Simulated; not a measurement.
# ScB (triplet): from Hartree-Fock to the top rungs at distance Sc1–B2 = 3.493 Å, def2-SVP, part 2 of 2

Gaussian basis; def2-SVP, core rule «outside noble gas», up to 10 orbitals frozen. The steps go on from the part before.

### 8 CASSCF and MRCISD+Q, 4 electrons in 4 orbitals

The input, in.yaml:

```yaml
crystal:
  periodic: [false, false, false]
  atoms:
    - {symbol: Sc, position_ang: [0.000000, 0.000000, 0.000000]}
    - {symbol: B, position_ang: [0.000000, 0.000000, 3.493000]}
basis:
  gaussian: {orbitals: def2-SVP}
magnetization: {spin_polarized: false, initial_magnetization: 2}
correlation: {method: fic_mrcisd_q, electrons: outside_noble_gas, active_space: {window: {electrons: 4, orbitals: 4}}}
```

Launch:

```sh
$ dft run in.yaml --threads 1 --pin off --events-out ev --progress --plain --max-ram 2393MiB
```

Standard output, cut to the lines that bear on the results:

```text
Functional definition: HF
  name "HF"
  cite "Fock, Z. Phys. 61, 126 (1930) doi:10.1007/BF01340294"
  parent pbe
[...]
492 factors; integrals over basis functions are off by at most 2.1e-4 eV
[...]
mean field -21337.10704721 eV, -784.1242211743 hartree, gradient 1.2e-6 eV, S^2 2.000000; 22 other end points of the search recorded, 0 dependent functions left out
reference -21337.10704721 eV, -784.1242211743 hartree; 14, 12 occupied and 31, 33 virtual orbitals, 492 factors
state -21337.60820019 eV, -784.1426382065 hartree
contracted CI cycle   1: correlation 0.00000000 eV, 0.0000000000 hartree, residual 7.71e0 eV
contracted CI cycle   2: correlation -1.90178584 eV, -0.0698893404 hartree, residual 2.05e0 eV
contracted CI cycle   3: correlation -2.05441930 eV, -0.0754985169 hartree, residual 9.49e-1 eV
contracted CI cycle   4: correlation -2.08461476 eV, -0.0766081794 hartree, residual 4.78e-1 eV
[...]
contracted CI cycle  15: correlation -2.10600389 eV, -0.0773942153 hartree, residual 2.08e-3 eV
contracted CI cycle  16: correlation -2.10600406 eV, -0.0773942217 hartree, residual 1.19e-3 eV
contracted CI cycle  17: correlation -2.10600412 eV, -0.0773942239 hartree, residual 7.27e-4 eV
contracted CI cycle  18: correlation -2.10600415 eV, -0.0773942248 hartree, residual 4.14e-4 eV
contracted CI cycle  19: correlation -2.10600415 eV, -0.0773942252 hartree, residual 2.49e-4 eV
state -21337.59660495 eV, -784.1422120896 hartree; corrected -21339.96645278 eV, -784.2293023910 hartree
state -21337.45085734 eV, -784.1368559636 hartree; corrected -21339.97307794 eV, -784.2295458609 hartree
the orbitals are reached from a further start. From the first start the search ends at -21337.60790821 eV, -784.1426274765 hartree
WARN: the results are in doubt because another end's mean lies 0.157 eV lower, and its corrected mean 0.015 eV higher
Total energy: -21339.97307794 eV, -784.2295458609 hartree
In doubt: another end's mean lies 0.157 eV lower, and its corrected mean 0.015 eV higher
```

Wall time 33 s (1 thread of Arm Neoverse N1, shared host).

From the report: 18 determinants; active occupations 1.90, 1.00, 1.00, 0.11. The program marks this result as in doubt; its last lines say why.

### 9 CASSCF and NEVPT2, 4 electrons in 4 orbitals

in.yaml: that of step 8 with these lines changed.

```diff
@@ -8,2 +8,2 @@
 magnetization: {spin_polarized: false, initial_magnetization: 2}
-correlation: {method: fic_mrcisd_q, electrons: outside_noble_gas, active_space: {window: {electrons: 4, orbitals: 4}}}
+correlation: {method: sc_nevpt2, electrons: outside_noble_gas, active_space: {window: {electrons: 4, orbitals: 4}}}
```

The command is unchanged.

Standard output, cut to the lines that bear on the results:

```text
Functional definition: HF
  name "HF"
  cite "Fock, Z. Phys. 61, 126 (1930) doi:10.1007/BF01340294"
  parent pbe
[...]
492 factors; integrals over basis functions are off by at most 2.1e-4 eV
[...]
mean field -21337.10704721 eV, -784.1242211743 hartree, gradient 1.2e-6 eV, S^2 2.000000; 22 other end points of the search recorded, 0 dependent functions left out
reference -21337.10704721 eV, -784.1242211743 hartree; 14, 12 occupied and 31, 33 virtual orbitals, 492 factors
state -21337.60820019 eV, -784.1426382065 hartree
state -21337.60820019 eV, -784.1426382065 hartree; corrected -21339.03785345 eV, -784.1951769951 hartree
state -21337.45085734 eV, -784.1368559636 hartree
state -21337.45085734 eV, -784.1368559636 hartree; corrected -21338.96360604 eV, -784.1924484531 hartree
state -21337.60820019 eV, -784.1426382065 hartree; corrected -21339.03785345 eV, -784.1951769951 hartree
state -21337.50114745 eV, -784.1387040911 hartree
state -21337.50114745 eV, -784.1387040911 hartree; corrected -21339.00777404 eV, -784.1940715969 hartree
state -21337.60820019 eV, -784.1426382065 hartree; corrected -21339.03785345 eV, -784.1951769951 hartree
state -21337.59660495 eV, -784.1422120896 hartree
state -21337.59660495 eV, -784.1422120896 hartree; corrected -21339.03499898 eV, -784.1950720950 hartree
state -21337.60820019 eV, -784.1426382065 hartree; corrected -21339.03785345 eV, -784.1951769951 hartree
Total energy: -21339.03785345 eV, -784.1951769951 hartree
```

Wall time 31 s (1 thread of Arm Neoverse N1, shared host).

From the report: 16 determinants; active occupations 1.93, 1.00, 1.00, 0.07.

### 10 Full CI

in.yaml: that of step 9 with these lines changed.

```diff
@@ -8,2 +8,2 @@
 magnetization: {spin_polarized: false, initial_magnetization: 2}
-correlation: {method: sc_nevpt2, electrons: outside_noble_gas, active_space: {window: {electrons: 4, orbitals: 4}}}
+correlation: {method: fci, electrons: outside_noble_gas}
```

The command is unchanged.

Standard output, cut to the lines that bear on the results:

```text
Functional definition: HF
  name "HF"
  cite "Fock, Z. Phys. 61, 126 (1930) doi:10.1007/BF01340294"
  parent pbe
[...]
832 factors; integrals over basis functions are off by at most 2.4e-7 eV
[...]
mean field -21337.10707817 eV, -784.1242223120 hartree, gradient 5.8e-6 eV, S^2 2.000000; 22 other end points of the search recorded, 0 dependent functions left out
[...]
determinant -21337.10707817 eV, -784.1242223120 hartree, with singles and doubles -21339.80470761 eV, -784.2233583657 hartree
determinant -21337.09812941 eV, -784.1238934512 hartree, with singles and doubles -21339.80306163 eV, -784.2232978768 hartree
determinant -21337.02133983 eV, -784.1210714864 hartree, with singles and doubles -21339.74561055 eV, -784.2211865885 hartree
determinant -21337.10707817 eV, -784.1242223120 hartree, with singles and doubles -21339.80541811 eV, -784.2233844761 hartree
determinant -21337.09812941 eV, -784.1238934512 hartree, with singles and doubles -21339.80185070 eV, -784.2232533760 hartree
determinant -21337.02133983 eV, -784.1210714864 hartree, with singles and doubles -21339.74459726 eV, -784.2211493508 hartree
unrestricted determinant -21337.33283286 eV, -784.1325186441 hartree, S^2 2.5533
10 core orbitals not correlated: weight in the atoms' cores, before any rotation towards them, 1.000 or more for the frozen orbitals, at most 0.000 for the correlated occupied ones
reference -21337.10707817 eV, -784.1242223120 hartree; 4, 2 occupied and 31, 33 virtual orbitals, 832 factors
state -21339.94545025 eV, -784.2285305623 hartree
Total energy: -21339.94545025 eV, -784.2285305623 hartree
```

Run time: 14 min. Hardware: 1 thread of Arm Neoverse N1, shared host; peak memory 1.6 GiB.

From the report: 10,708,704 determinants, symmetry B1.

### 11 How many determinants matter

Natural occupations of the FCI state about the gap (report; correlated orbitals 1 to 10): 1.886, 1.817, 0.879, 0.873, 0.188, 0.114, 0.059, 0.043, 0.042, 0.039. The count of effectively unpaired electrons, Σ n²(2 − n)², is 2.29; a single determinant of this spin has 2.

### 12 All levels against the top one

The yardstick is full CI for this spin, exact in this basis with these frozen cores. Rows without a time come out of other runs: HF, MP2 and CCSD of CCSD(T), CCSDT of CCSDT(Q), CASSCF and MRCISD of the multireference runs.

Differences are taken before rounding.

| method | energy from the lowest ROHF (meV) | from FCI (meV) | time |
| --- | --- | --- | --- |
| ROHF | 0.0 | +2838.4 |  |
| RMP2 | -1826.4 | +1012.0 |  |
| UMP2 | -1843.3 | +995.1 |  |
| CISD | -2540.9 | +297.6 | 12 s |
| RCCSD | -2695.5 | +142.9 |  |
| UCCSD | -2715.8 | +122.6 |  |
| RCCSD(T) | -2778.2 | +60.2 | 56 s |
| UCCSD(T) | -2798.0 | +40.4 | 54 s |
| RCCSDT | -2825.7 | +12.7 |  |
| UCCSDT | -2841.5 | -3.1 |  |
| RCCSDT(Q) | -2830.5 | +7.9 | 1.9 min |
| UCCSDT(Q) | -2845.4 | -7.0 | 1.8 min |
| CASSCF pair | -501.2 | +2337.3 |  |
| NEVPT2 pair | -1930.8 | +907.6 | 31 s |
| FCI | -2838.4 | 0 | 14 min |

Among the levels timed on like hardware and quicker than the yardstick, those that no quicker one beats, quickest first: CISD (12 s, +297.6 meV); UCCSD(T) (54 s, +40.4 meV); UCCSDT(Q) (1.8 min, -7.0 meV).

Not comparable, so not listed: CASSCF and MRCISD+Q, 4 electrons in 4 orbitals (they don't share determinant, frozen orbitals or solution with the rows shown, or repeat one).

Left out of the table: UHF (another determinant or state than the rows shown).

### 13 Summary of results

The summary covers parts 1 to 2.

| quantity | value |
| --- | --- |
| FCI from the ROHF energy | -2.8384 eV |
| RMP2 from FCI | +1012.0 meV |
| UMP2 from FCI | +995.1 meV |
| RCCSD from FCI | +142.9 meV |
| RCCSD(T) from FCI | +60.2 meV |
| UCCSD(T) from FCI | +40.4 meV |
| RCCSDT(Q) from FCI | +7.9 meV |
| UCCSDT(Q) from FCI | -7.0 meV |
| NEVPT2 pair from FCI | +907.6 meV |
| levels within 1 kcal/mol (43 meV) | UCCSD(T), RCCSDT, UCCSDT, RCCSDT(Q), UCCSDT(Q) |
| T1 diagnostic | 0.046 |
| effectively unpaired electrons | 2.29 |

**Reading.** RCCSD(T) misses by +60.2 meV, 2.1 % of the correlation energy. UCCSDT, UCCSDT(Q) fall below full CI: unrestricted runs freeze a spin-polarised core, another one than full CI's, and coupled cluster isn't variational. The occupations show some static correlation. Coupled cluster took another determinant than the lowest Hartree-Fock one. These misses are within one basis, not against nature; the frozen cores of restricted and unrestricted runs differ, which can shift their rows.

Levels on UHF freeze UHF's core orbitals, full CI those of ROHF, so the U rows can settle a little off it for that reason alone.

With open shells the CI space here admits some triples and quadruples, so it is larger than plain CISD.

The ROHF row is the lowest solution found; coupled cluster stands on another one, 0.01 eV higher.

UCCSDT(Q) reaches 7.0 meV from the reference in 1.8 min, where FCI took 14 min; the quickest level in the cost chart, CISD, takes 12 s and misses by 297.6 meV.
